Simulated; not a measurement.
# C6H14MgO2: single points with varied inputs, part 2 of 2

Gaussian basis; the settings change from run to run. Earlier steps stand in the parts before.

## Step 6: PBE/cc-pVTZ

Set apart from the defaults: density fitting with def2-universal-jkfit, D3(BJ) with three-body dispersion.

Input file in.yaml:

```yaml
crystal:
  periodic: [false, false, false]
  atoms:
    - {symbol: C, position_ang: [-2.608068, -1.527156, 2.488698]}
    - {symbol: C, position_ang: [-2.161129, -0.089503, 2.274474]}
    - {symbol: C, position_ang: [-1.523236, 0.481576, 3.531233]}
    - {symbol: O, position_ang: [-1.290940, -0.003449, 1.203558]}
    - {symbol: Mg, position_ang: [-0.042292, -0.052284, -0.036353]}
    - {symbol: O, position_ang: [1.202596, -0.106315, -1.279809]}
    - {symbol: C, position_ang: [2.085946, -0.003883, -2.338440]}
    - {symbol: C, position_ang: [1.363521, -0.203928, -3.661533]}
    - {symbol: C, position_ang: [2.811732, 1.331983, -2.304142]}
    - {symbol: H, position_ang: [-3.067295, -1.921241, 1.579236]}
    - {symbol: H, position_ang: [-3.335038, -1.603561, 3.301904]}
    - {symbol: H, position_ang: [-1.746391, -2.154253, 2.738512]}
    - {symbol: H, position_ang: [-3.059948, 0.510882, 2.053017]}
    - {symbol: H, position_ang: [-0.639471, -0.104472, 3.802550]}
    - {symbol: H, position_ang: [-1.211330, 1.514756, 3.362412]}
    - {symbol: H, position_ang: [-2.217907, 0.465515, 4.375511]}
    - {symbol: H, position_ang: [2.845026, -0.799497, -2.248014]}
    - {symbol: H, position_ang: [2.058134, -0.174444, -4.505495]}
    - {symbol: H, position_ang: [0.851040, -1.168588, -3.671940]}
    - {symbol: H, position_ang: [0.616906, 0.583779, -3.803731]}
    - {symbol: H, position_ang: [3.328009, 1.458781, -1.349870]}
    - {symbol: H, position_ang: [2.094834, 2.151141, -2.418775]}
    - {symbol: H, position_ang: [3.549900, 1.407259, -3.107306]}
basis:
  gaussian: {orbitals: cc-pVTZ, fitting: {mean_field: def2-universal-jkfit}}
hamiltonian: {xc: {name: PBE}, dispersion: d3bjatm}
output: {forces: true}
```

Command:

```bash
dft run in.yaml --threads 4 --pin off --events-out ev --progress --plain --max-ram 66560MiB --backend cuda --devices 0, --max-vram 37GiB
```

What it wrote, cut to the lines that bear on the results:

```text
Functional definition: PBE
  name "PBE"
  cite "Perdew, Burke & Ernzerhof, Phys. Rev. Lett. 77, 3865 (1996) doi:10.1103/PhysRevLett.77.3865"
  parent pbe
[...]
968 factors; integrals over basis functions are off by at most 9.4e-1 eV
[...]
mean field -15978.42365496 eV, -587.1962387552 hartree, gradient 7.9e-5 eV, S^2 0.000000; 0 other end points of the search recorded, 0 dependent functions left out
[...]
reference -15978.42373850 eV, -587.1962418254 hartree; 39, 39 occupied and 431, 431 virtual orbitals, 968 factors
Total energy: -15978.89960074 eV, -587.2137294402 hartree
Atom 0 at    -2.608068    -1.527156     2.488698 Å, force    -0.052101    -0.065976     0.017679 eV/Å
Atom 1 at    -2.161129    -0.089503     2.274474 Å, force    -0.129147    -0.017148     0.165739 eV/Å
Atom 2 at    -1.523236     0.481576     3.531233 Å, force     0.007362     0.042991     0.073400 eV/Å
[...]
Atom 13 at    -0.639471    -0.104472     3.802550 Å, force     0.169995    -0.112688     0.047594 eV/Å
Atom 14 at    -1.211330     1.514756     3.362412 Å, force     0.064460     0.198379    -0.027891 eV/Å
Atom 15 at    -2.217907     0.465515     4.375511 Å, force    -0.129098     0.003585     0.173756 eV/Å
Atom 16 at     2.845026    -0.799497    -2.248014 Å, force     0.172707    -0.172431     0.010893 eV/Å
Atom 17 at     2.058134    -0.174444    -4.505495 Å, force     0.128100     0.002277    -0.174871 eV/Å
Atom 18 at     0.851040    -1.168588    -3.671940 Å, force    -0.102535    -0.183501    -0.006408 eV/Å
Atom 19 at     0.616906     0.583779    -3.803731 Å, force    -0.143587     0.150652    -0.022837 eV/Å
Atom 20 at     3.328009     1.458781    -1.349870 Å, force     0.099163     0.030725     0.182982 eV/Å
Atom 21 at     2.094834     2.151141    -2.418775 Å, force    -0.140107     0.154442    -0.019597 eV/Å
Atom 22 at     3.549900     1.407259    -3.107306 Å, force     0.150214     0.025707    -0.153773 eV/Å
Dipole moment:    -0.002041    -0.002946    -0.001890 e Å
```

Run time: 10 s. Hardware: 1 × H100 (card shared with other runs) with 4 threads of AMD EPYC 7R13, shared host; peak host memory 1.2 GiB.

Largest force 0.244 eV/Å, dipole 0.02 D.

## Step 7: B2GP-PLYP/cc-pVTZ-DK

Set apart from the defaults: a grid of angular degree 23.

Edit in.yaml of step 6 so:

```diff
@@ -27,4 +27,3 @@
 basis:
-  gaussian: {orbitals: cc-pVTZ, fitting: {mean_field: def2-universal-jkfit}}
-hamiltonian: {xc: {name: PBE}, dispersion: d3bjatm}
-output: {forces: true}
+  gaussian: {orbitals: cc-pVTZ-DK, final_grid: {core_spheres: 8, valence_spheres: 7, degree: 23}}
+hamiltonian: {xc: {name: B2GP-PLYP}}
```

Launched as before.

What it wrote, cut to the lines that bear on the results:

```text
Functional definition: B2GP-PLYP
  name "B2GP-PLYP"
  cite "Karton, Tarnopolsky, Lamère, Schatz & Martin, J. Phys. Chem. A 112, 12868 (2008) doi:10.1021/jp801805p"
  cite "Becke, Phys. Rev. A 38, 3098 (1988) doi:10.1103/PhysRevA.38.3098"
  cite "Lee, Yang & Parr, Phys. Rev. B 37, 785 (1988) doi:10.1103/PhysRevB.37.785"
[...]
2662 factors; integrals over basis functions are off by at most 1.3e-3 eV
[...]
mean field -15976.70656577 eV, -587.1331368912 hartree, gradient 1.2e-6 eV, S^2 0.000000; 0 other end points of the search recorded, 0 dependent functions left out
9 core orbitals not correlated: weight in the atoms' cores, before any rotation towards them, 1.000 or more for the frozen orbitals, at most 0.000 for the correlated occupied ones
reference -15976.70672355 eV, -587.1331426899 hartree; 30, 30 occupied and 431, 431 virtual orbitals, 2662 factors
second order -49.71658967 eV of doubles, -0.00000000 eV of singles
Total energy: -15994.60469584 eV, -587.7908810395 hartree
Relativity: scalar
```

Wall time 15 s (1 × H100 (card shared with other runs) with 4 threads of AMD EPYC 7R13, shared host); peak host memory 2.2 GiB.

## Step 8: B3LYP5/ANO-RCC-VTZP

This run has charge +1, multiplicity 2, finite nuclei.

Edit in.yaml of step 7 so:

```diff
@@ -27,3 +27,6 @@
 basis:
-  gaussian: {orbitals: cc-pVTZ-DK, final_grid: {core_spheres: 8, valence_spheres: 7, degree: 23}}
-hamiltonian: {xc: {name: B2GP-PLYP}}
+  gaussian: {orbitals: ANO-RCC-VTZP, nuclear_model: gaussian}
+total_charge: 1
+magnetization: {spin_polarized: true, initial_magnetization: 1}
+hamiltonian: {xc: {name: B3LYP5}}
+output: {forces: true}
```

Launched as before.

What it wrote, cut to the lines that bear on the results:

```text
Functional definition: B3LYP5
  name "B3LYP5"
  cite "Stephens, Devlin, Chabalowski & Frisch, J. Phys. Chem. 98, 11623 (1994) doi:10.1021/j100096a001"
  cite "Becke, Phys. Rev. A 38, 3098 (1988) doi:10.1103/PhysRevA.38.3098"
  cite "Lee, Yang & Parr, Phys. Rev. B 37, 785 (1988) doi:10.1103/PhysRevB.37.785"
  cite "Vosko, Wilk & Nusair, Can. J. Phys. 58, 1200 (1980) doi:10.1139/p80-159"
[...]
2882 factors; their error is unknown
[...]
mean field -15994.69237290 eV, -587.7941031124 hartree, gradient 1.1e-7 eV, S^2 0.758537; 7 other end points of the search recorded, 0 dependent functions left out
[...]
reference -15994.69286291 eV, -587.7941211199 hartree; 39, 38 occupied and 431, 432 virtual orbitals, 2882 factors
Total energy: -15994.69286291 eV, -587.7941211199 hartree
Relativity: scalar
[...]
Atom 13 at    -0.639471    -0.104472     3.802550 Å, force    -0.100393     0.016781    -0.043094 eV/Å
Atom 14 at    -1.211330     1.514756     3.362412 Å, force    -0.008807    -0.042353     0.104423 eV/Å
Atom 15 at    -2.217907     0.465515     4.375511 Å, force     0.054473    -0.004495    -0.163841 eV/Å
Atom 16 at     2.845026    -0.799497    -2.248014 Å, force    -0.008934    -0.248482     0.168322 eV/Å
Atom 17 at     2.058134    -0.174444    -4.505495 Å, force    -0.024992    -0.012253     0.193556 eV/Å
Atom 18 at     0.851040    -1.168588    -3.671940 Å, force     0.020930     0.061322    -0.101707 eV/Å
Atom 19 at     0.616906     0.583779    -3.803731 Å, force     0.109392    -0.040029     0.063172 eV/Å
Atom 20 at     3.328009     1.458781    -1.349870 Å, force     0.024894     0.064555    -0.089256 eV/Å
Atom 21 at     2.094834     2.151141    -2.418775 Å, force     0.039502    -0.101901    -0.014718 eV/Å
Atom 22 at     3.549900     1.407259    -3.107306 Å, force    -0.110041    -0.072629     0.111243 eV/Å
Dipole moment:    -0.021958    -0.030698    -0.020783 e Å
```

It took 2.4 min on 1 × H100 (card shared with other runs) with 4 threads of AMD EPYC 7R13, shared host; peak host memory 1.7 GiB.

Largest force 0.952 eV/Å, ⟨S²⟩ 0.759.

## Step 9: r2SCAN/pcseg-2

This run has rVV10 dispersion, high accuracy, the search for lower states set to full.

Edit in.yaml of step 8 so:

```diff
@@ -27,6 +27,6 @@
 basis:
-  gaussian: {orbitals: ANO-RCC-VTZP, nuclear_model: gaussian}
-total_charge: 1
-magnetization: {spin_polarized: true, initial_magnetization: 1}
-hamiltonian: {xc: {name: B3LYP5}}
+  gaussian: {orbitals: pcseg-2}
+hamiltonian: {xc: {name: r2SCAN}, dispersion: rvv10}
+accuracy: high
+scf: {lower_state_search: full}
 output: {forces: true}
```

The command is unchanged.

What it wrote, cut to the lines that bear on the results:

```text
Functional definition: r2SCAN+rVV10
  name "r2SCAN+rVV10"
  cite "Furness, Kaplan, Ning, Perdew & Sun, J. Phys. Chem. Lett. 11, 8208 (2020) doi:10.1021/acs.jpclett.0c02405"
  cite "Furness, Kaplan, Ning, Perdew & Sun, J. Phys. Chem. Lett. 11, 9248 (2020) doi:10.1021/acs.jpclett.0c03077"
  cite "Vydrov & Van Voorhis, J. Chem. Phys. 133, 244103 (2010) doi:10.1063/1.3521275"
  cite "Sabatini, Gorni & de Gironcoli, Phys. Rev. B 87, 041108(R) (2013) doi:10.1103/PhysRevB.87.041108"
  cite "Ning et al., Phys. Rev. B 106, 075422 (2022) doi:10.1103/PhysRevB.106.075422"
  parent "r2scan"
[...]
8634 factors; integrals over basis functions are off by at most 1.1e-7 eV
[...]
mean field -15985.71664293 eV, -587.4642511197 hartree, gradient 4.7e-8 eV, S^2 0.000000; 0 other end points of the search recorded, 0 dependent functions left out
[...]
Atom 13 at    -0.639471    -0.104472     3.802550 Å, force    -0.013925     0.004937    -0.013709 eV/Å
Atom 14 at    -1.211330     1.514756     3.362412 Å, force    -0.003884    -0.024118     0.000967 eV/Å
Atom 15 at    -2.217907     0.465515     4.375511 Å, force     0.015196    -0.000531    -0.016659 eV/Å
Atom 16 at     2.845026    -0.799497    -2.248014 Å, force     0.011404    -0.013067     0.002615 eV/Å
Atom 17 at     2.058134    -0.174444    -4.505495 Å, force    -0.014904     0.000650     0.016673 eV/Å
Atom 18 at     0.851040    -1.168588    -3.671940 Å, force     0.008673     0.022606     0.003232 eV/Å
Atom 19 at     0.616906     0.583779    -3.803731 Å, force     0.012493    -0.010043     0.012110 eV/Å
Atom 20 at     3.328009     1.458781    -1.349870 Å, force    -0.015127    -0.002577    -0.019088 eV/Å
Atom 21 at     2.094834     2.151141    -2.418775 Å, force     0.003556    -0.019433     0.003866 eV/Å
Atom 22 at     3.549900     1.407259    -3.107306 Å, force    -0.015925    -0.000386     0.015972 eV/Å
Dipole moment:    -0.001271    -0.001910    -0.001164 e Å
```

Run time: 39 s. Hardware: 1 × H100 (card shared with other runs) with 4 threads of AMD EPYC 7R13, shared host; peak host memory 2.2 GiB.

Largest force 0.229 eV/Å, dipole 0.01 D.

## Step 10: The runs in one table

| level | charge | multiplicity | geometry | functions | energy (eV) | time |
| --- | --- | --- | --- | --- | --- | --- |
| revPBE0/STO-3G | 0 | 1 | relaxed | 63 | -15785.138 | 0.95 s |
| BLYP/STO-3G | 1 | 2 | relaxed | 63 | -15778.161 | 6.5 s |
| B3LYP/STO-3G | 1 | 2 | shaken | 63 | -15763.807 | 7 s |
| BHLYP/x2c-TZVPPall | 0 | 1 | shaken | 476 | -15996.681 | 9 s |
| PBE/cc-pVTZ | 0 | 1 | relaxed | 470 | -15978.900 | 10 s |
| B2GP-PLYP/cc-pVTZ-DK | 0 | 1 | relaxed | 470 | -15994.605 | 15 s |
| B3LYP5/ANO-RCC-VTZP | 1 | 2 | relaxed | 470 | -15994.693 | 2.4 min |
| r2SCAN/pcseg-2 | 0 | 1 | relaxed | 455 | -15985.717 | 39 s |

## Step 11: Outcome

This closing draws on all 2 parts.

| quantity | value |
| --- | --- |
| runs | 8 |
| quickest | revPBE0/STO-3G, 0.95 s |
| slowest | B3LYP5/ANO-RCC-VTZP, 2.4 min |
| spread of total energies, same state and geometry | 209.5 eV |
| dipole, same state and geometry | 0.01 to 0.02 D |

In words: B3LYP5/ANO-RCC-VTZP took 152 times as long as revPBE0/STO-3G. The jobs differ in tasks and options as well as level. The totals spread over 209 eV; they can't be compared across methods or bases. Some of these runs are scalar-relativistic and others not, which shifts the totals of all-electron atoms past neon by eV; core potentials, where a basis has them, take the core out of the total altogether. At the PBE0-D4/def2-TZVP geometry and in the same state, runs without warnings or point charges leave forces up to 0.24 eV/Å (PBE/cc-pVTZ).
